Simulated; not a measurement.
# CSO: energy and stress against strain

The task, for CSO: see how energy and stress answer to the strain pattern (1, -1, 0, 0, 0, 0).

Computed with an electronic-structure code (DFT LDA, scalar-relativistic, plane waves, PAW, unless a step's input says otherwise).

## Step 1: Starting point

The structure is trigonal, space group R3m (No. 160). The conventional cell has a = 6.588 Å, b = 6.588 Å, c = 6.071 Å, α = 90.00°, β = 90.00°, γ = 120.00°. Around C (site symmetry 3m) lie 1 O at 1.18 Å. S (site symmetry 3m) is surrounded by 1 C at 1.56 Å. O (site symmetry 3m) has 1 C at 1.18 Å as nearest neighbours.

Structure file:

```
C S O
1.0
     3.29399    1.90179    2.02352
    -3.29399    1.90179    2.02352
     0.00000   -3.80357    2.02352
C S O
1 1 1
Direct
  0.79770 0.79770 0.79770
  0.54100 0.54100 0.54100
  0.99149 0.99149 0.99149
```

Source of the structure: the Materials Project (structure only).

## Step 2: Probe: one point at the start

Contents of input.yaml:

```yaml
crystal:
  lattice:
    - [3.2939890256, 1.9017854507, 2.0235195782]
    - [-3.2939890256, 1.9017854507, 2.0235195782]
    - [0.0, -3.8035709013, 2.0235195782]
  atoms:
    - { symbol: C, position: [0.797703, 0.797703, 0.797703] }
    - { symbol: S, position: [0.541004, 0.541004, 0.541004] }
    - { symbol: O, position: [0.991493, 0.991493, 0.991493] }
basis:
  ecutwfc: 420
kpoints:
  mp_grid: { grid: [6, 6, 6] }
hamiltonian:
  xc: lda
scf:
  occupations: { method: gaussian, width: 0.1 }
output:
  forces: true
  stress: true
  eigenvalues: true
```

Started as:

```bash
dft run input.yaml --threads 1 --pin off --max-ram 1228MiB --backend cpu --events-out ev --progress --plain --runs-dir out
```

Standard output (excerpt; [...] marks lines left out):

```text
[...]
SCF converged after 7 iterations
Free energy (F): -1666.182837 eV
[...]
E sigma→0 (E₀):  -1666.182837 eV
Fermi energy:    0.420204 eV
[...]
--- Forces (eV/Å), atoms counted from 1 ---
  atom   1  C      0.00000000     0.00000000     1.30572123
  atom   2  S      0.00000000     0.00000000     0.13057902
  atom   3  O      0.00000000    -0.00000000    -1.43612469
[...]
--- Stress (GPa, compression-positive) ---
       -0.890636       0.000000       0.000000
        0.000000      -0.890636      -0.000000
        0.000000      -0.000000      -5.155183
  P = ⅓ Tr σ = -2.3122 GPa (-23.122 kbar)
--- Band table (eV; the first three rows and the last of 32) ---
  k-point 0: bands = ["-22.8121", "-15.2669", "-8.2939", "-6.1203", "-6.1203", "-5.9893", "-2.1123", "-2.1123", "2.8899", "2.8899", "3.3243", "6.5295"]
[...]
```

It took 3.6 s on 1 thread of an x86-64 CPU, shared host; peak memory 0.38 GiB.

The cell is taken as given, not relaxed at this level.

## Step 3: The reference: the undisturbed cell on the scan's mesh

Edit input.yaml of step 2 so:

```diff
@@ -16,3 +16,3 @@
 scf:
-  occupations: { method: gaussian, width: 0.1 }
+  occupations: { method: gaussian, width: 0.05 }
 output:
```

Started as:

```bash
dft run input.yaml --threads 1 --pin off --max-ram 1228MiB --backend cpu --events-out ev --progress --plain --runs-dir out
```

Standard output (excerpt; [...] marks lines left out):

```text
Warning: RAYON_NUM_THREADS=1 ignored (pool sized by the plan → 1); use --threads N
[...]
Pseudopotentials: kind: paw
Pseudopotential: C, paw, valence charge 4, recommended cutoff 420 eV (normal), C.paw
Pseudopotential: S, paw, valence charge 6, recommended cutoff 420 eV (normal), S.paw
Pseudopotential: O, paw, valence charge 6, recommended cutoff 420 eV (normal), O.paw
Functional definition: SPW92
[...]
Crystal: 3 atoms, lattice volume = 76.058 Å³
Basis set: ecut = 420 eV, 1453 PW (Γ)
Bands: 12, of which v1, the nominal top of the filled ones, is band 8 counted from 1 (7 counted from 0)
Symmetry: 6 space group operations
Space group: R3m (ITA 160), of the structure as read, at distance tolerance 4.2e-5 Å
k-points: 32 of 216 (time reversal used)
[...]
SCF iter   1: F=—  HF=-1666.191674 eV  |F-HF|=—  |Δ(HF+E_count)|=         —  Δρ=6.65e-3  dr2=4.18e-2  ethr=1.77e-3  ⟨swp⟩=5.6  Hψ=2617  notcnv=0
[...]
SCF iter   7: F=-1666.182837 eV  HF=-1666.182837 eV  |F-HF|=1.14e-8  |Δ(HF+E_count)|=   1.78e-7  Δρ=1.25e-5  dr2=5.54e-8  ethr=6.25e-10  ⟨swp⟩=3.6  Hψ=1720  notcnv=0
[...]
SCF converged after 7 iterations
Free energy (F): -1666.182837 eV
[...]
E sigma→0 (E₀):  -1666.182837 eV
Fermi energy:    0.420748 eV
[...]
--- Forces (eV/Å), atoms counted from 1 ---
  atom   1  C      0.00000000     0.00000000     1.30572298
  atom   2  S      0.00000000     0.00000000     0.13056978
  atom   3  O      0.00000000    -0.00000000    -1.43612217
[...]
--- Stress (GPa, compression-positive) ---
       -0.890633       0.000000      -0.000000
        0.000000      -0.890633      -0.000000
        0.000000      -0.000000      -5.155153
  P = ⅓ Tr σ = -2.3121 GPa (-23.121 kbar)
--- Band table (eV; the first three rows and the last of 32) ---
  k-point 0: bands = ["-22.8121", "-15.2669", "-8.2939", "-6.1203", "-6.1203", "-5.9893", "-2.1123", "-2.1123", "2.8899", "2.8899", "3.3243", "6.5295"]
[...]
```

Wall time 4 s (1 thread of an x86-64 CPU, shared host); peak memory 0.38 GiB.

Reference values: F = -1666.1828 eV; pressure -2.31 GPa; largest force 1.436 eV/Å; gap on the mesh 4.79 eV.

## Step 4: Setting up energy and stress against strain

The cell is strained by ε times the Voigt pattern (1, -1, 0, 0, 0, 0) (xx, yy, zz, yz, xz, xy; engineering shear), with fractional coordinates fixed (clamped ions). The stress on the pattern is the sum of the stress components weighted by it, tension positive.

## Step 5: At ε = -0.0400

Edit input.yaml of step 3 so:

```diff
@@ -2,5 +2,5 @@
   lattice:
-    - [3.2939890256, 1.9017854507, 2.0235195782]
-    - [-3.2939890256, 1.9017854507, 2.0235195782]
-    - [0.0, -3.8035709013, 2.0235195782]
+    - [3.1622294646, 1.9778568687, 2.0235195782]
+    - [-3.1622294646, 1.9778568687, 2.0235195782]
+    - [0.0, -3.9557137373, 2.0235195782]
   atoms:
```

Started as:

```bash
dft run input.yaml --threads 1 --pin off --max-ram 1228MiB --backend cpu --events-out ev --progress --plain --runs-dir out
```

Standard output (excerpt; [...] marks lines left out):

```text
Warning: RAYON_NUM_THREADS=1 ignored (pool sized by the plan → 1); use --threads N
[...]
[... 5 set-up lines as earlier in the session ...]
[...]
Crystal: 3 atoms, lattice volume = 75.936 Å³
Basis set: ecut = 420 eV, 1471 PW (Γ)
Bands: 12, of which v1, the nominal top of the filled ones, is band 8 counted from 1 (7 counted from 0)
Symmetry: 2 space group operations
Space group: Cm (ITA 8), of the structure as read, at distance tolerance 4.2e-5 Å
k-points: 68 of 216 (time reversal used)
[...]
SCF iter   1: F=—  HF=-1666.192420 eV  |F-HF|=—  |Δ(HF+E_count)|=         —  Δρ=6.63e-3  dr2=4.16e-2  ethr=1.77e-3  ⟨swp⟩=5.6  Hψ=5563  notcnv=0
[...]
SCF iter   7: F=-1666.183635 eV  HF=-1666.183635 eV  |F-HF|=1.02e-8  |Δ(HF+E_count)|=   1.54e-7  Δρ=1.28e-5  dr2=5.83e-8  ethr=6.25e-10  ⟨swp⟩=3.6  Hψ=3640  notcnv=0
[...]
SCF converged after 7 iterations
Free energy (F): -1666.183635 eV
[...]
E sigma→0 (E₀):  -1666.183635 eV
Fermi energy:    0.425465 eV
[...]
--- Forces (eV/Å), atoms counted from 1 ---
  atom   1  C      0.00000000    -0.00228604     1.30312628
  atom   2  S      0.00000000     0.00420306     0.13204202
  atom   3  O      0.00000000    -0.00192803    -1.43499216
[...]
--- Stress (GPa, compression-positive) ---
       -0.879253      -0.000000      -0.000000
       -0.000000      -0.872008      -0.033279
       -0.000000      -0.033280      -5.164784
  P = ⅓ Tr σ = -2.3053 GPa (-23.053 kbar)
--- Band table (eV; the first three rows and the last of 68) ---
  k-point 0: bands = ["-22.8036", "-15.2587", "-8.2854", "-6.1295", "-6.0922", "-5.9785", "-2.1042", "-2.1035", "2.8846", "2.9100", "3.3375", "6.5401"]
[...]
```

Wall time 6.9 s (1 thread of an x86-64 CPU, shared host); peak memory 0.41 GiB.

## Step 6: At ε = 0.0300

Edit input.yaml of step 5 so:

```diff
@@ -2,5 +2,5 @@
   lattice:
-    - [3.1622294646, 1.9778568687, 2.0235195782]
-    - [-3.1622294646, 1.9778568687, 2.0235195782]
-    - [0.0, -3.9557137373, 2.0235195782]
+    - [3.3928086964, 1.8447318871, 2.0235195782]
+    - [-3.3928086964, 1.8447318871, 2.0235195782]
+    - [0.0, -3.6894637742, 2.0235195782]
   atoms:
```

Started as:

```bash
dft run input.yaml --threads 1 --pin off --max-ram 1228MiB --backend cpu --events-out ev --progress --plain --runs-dir out
```

Standard output (excerpt; [...] marks lines left out):

```text
Warning: RAYON_NUM_THREADS=1 ignored (pool sized by the plan → 1); use --threads N
[...]
[... 5 set-up lines as earlier in the session ...]
[...]
Crystal: 3 atoms, lattice volume = 75.989 Å³
Basis set: ecut = 420 eV, 1461 PW (Γ)
Bands: 12, of which v1, the nominal top of the filled ones, is band 8 counted from 1 (7 counted from 0)
[... 2 set-up lines as earlier in the session ...]
k-points: 68 of 216 (time reversal used)
[...]
SCF iter   1: F=—  HF=-1666.191955 eV  |F-HF|=—  |Δ(HF+E_count)|=         —  Δρ=6.64e-3  dr2=4.18e-2  ethr=1.77e-3  ⟨swp⟩=5.6  Hψ=5570  notcnv=0
[...]
SCF iter   7: F=-1666.183128 eV  HF=-1666.183128 eV  |F-HF|=8.49e-9  |Δ(HF+E_count)|=   1.58e-7  Δρ=1.28e-5  dr2=5.91e-8  ethr=6.25e-10  ⟨swp⟩=3.6  Hψ=3640  notcnv=0
[...]
SCF converged after 7 iterations
Free energy (F): -1666.183128 eV
[...]
E sigma→0 (E₀):  -1666.183128 eV
Fermi energy:    0.423495 eV
[...]
--- Forces (eV/Å), atoms counted from 1 ---
  atom   1  C      0.00000000     0.00256070     1.30395737
  atom   2  S     -0.00000000    -0.00542257     0.13161679
  atom   3  O     -0.00000000     0.00287161    -1.43539743
[...]
--- Stress (GPa, compression-positive) ---
       -0.884841      -0.000000      -0.000000
       -0.000000      -0.875415       0.027048
       -0.000000       0.027048      -5.160764
  P = ⅓ Tr σ = -2.3070 GPa (-23.070 kbar)
--- Band table (eV; the first three rows and the last of 68) ---
  k-point 0: bands = ["-22.8074", "-15.2623", "-8.2891", "-6.1338", "-6.0967", "-5.9828", "-2.1084", "-2.1067", "2.8797", "2.9081", "3.3319", "6.5345"]
[...]
```

Wall time 7.6 s (1 thread of an x86-64 CPU, shared host); peak memory 0.42 GiB.

## Step 7: ε = -0.0200

Edit input.yaml of step 6 so:

```diff
@@ -2,5 +2,5 @@
   lattice:
-    - [3.3928086964, 1.8447318871, 2.0235195782]
-    - [-3.3928086964, 1.8447318871, 2.0235195782]
-    - [0.0, -3.6894637742, 2.0235195782]
+    - [3.2281092451, 1.9398211597, 2.0235195782]
+    - [-3.2281092451, 1.9398211597, 2.0235195782]
+    - [0.0, -3.8796423193, 2.0235195782]
   atoms:
```

Started as:

```bash
dft run input.yaml --threads 1 --pin off --max-ram 1228MiB --backend cpu --events-out ev --progress --plain --runs-dir out
```

Standard output (excerpt; [...] marks lines left out):

```text
[...]
SCF converged after 7 iterations
Free energy (F): -1666.183072 eV
[...]
E sigma→0 (E₀):  -1666.183072 eV
Fermi energy:    0.420517 eV
[...]
--- Forces (eV/Å), atoms counted from 1 ---
  atom   1  C      0.00000000    -0.00121130     1.30517653
  atom   2  S      0.00000000     0.00235548     0.13097093
  atom   3  O      0.00000000    -0.00115029    -1.43597753
[...]
--- Stress (GPa, compression-positive) ---
       -0.886199       0.000000       0.000000
        0.000000      -0.884074      -0.016977
        0.000000      -0.016977      -5.158087
  P = ⅓ Tr σ = -2.3095 GPa (-23.095 kbar)
--- Band table (eV; the first three rows and the last of 68) ---
  k-point 0: bands = ["-22.8100", "-15.2649", "-8.2918", "-6.1287", "-6.1081", "-5.9866", "-2.1106", "-2.1099", "2.8842", "2.8988", "3.3276", "6.5320"]
[...]
```

It took 10 s on 1 thread of an x86-64 CPU, shared host; peak memory 0.41 GiB.

## Step 8: Point ε = 0.0100

Edit input.yaml of step 7 so:

```diff
@@ -2,5 +2,5 @@
   lattice:
-    - [3.2281092451, 1.9398211597, 2.0235195782]
-    - [-3.2281092451, 1.9398211597, 2.0235195782]
-    - [0.0, -3.8796423193, 2.0235195782]
+    - [3.3269289159, 1.8827675962, 2.0235195782]
+    - [-3.3269289159, 1.8827675962, 2.0235195782]
+    - [0.0, -3.7655351923, 2.0235195782]
   atoms:
```

Started as:

```bash
dft run input.yaml --threads 1 --pin off --max-ram 1228MiB --backend cpu --events-out ev --progress --plain --runs-dir out
```

Standard output (excerpt; [...] marks lines left out):

```text
[...]
SCF converged after 7 iterations
Free energy (F): -1666.182932 eV
[...]
E sigma→0 (E₀):  -1666.182932 eV
Fermi energy:    0.420565 eV
[...]
--- Forces (eV/Å), atoms counted from 1 ---
  atom   1  C      0.00000000     0.00070741     1.30555638
  atom   2  S      0.00000000    -0.00150488     0.13069470
  atom   3  O      0.00000000     0.00080056    -1.43607989
[...]
--- Stress (GPa, compression-positive) ---
       -0.890045       0.000000       0.000000
        0.000000      -0.888435       0.008588
        0.000000       0.008588      -5.155926
  P = ⅓ Tr σ = -2.3115 GPa (-23.115 kbar)
--- Band table (eV; the first three rows and the last of 68) ---
  k-point 0: bands = ["-22.8116", "-15.2664", "-8.2934", "-6.1257", "-6.1142", "-5.9886", "-2.1121", "-2.1116", "2.8859", "2.8945", "3.3251", "6.5301"]
[...]
```

Run time: 6.9 s. Hardware: 1 thread of an x86-64 CPU, shared host; peak memory 0.41 GiB.

[end of part 1 of 2]
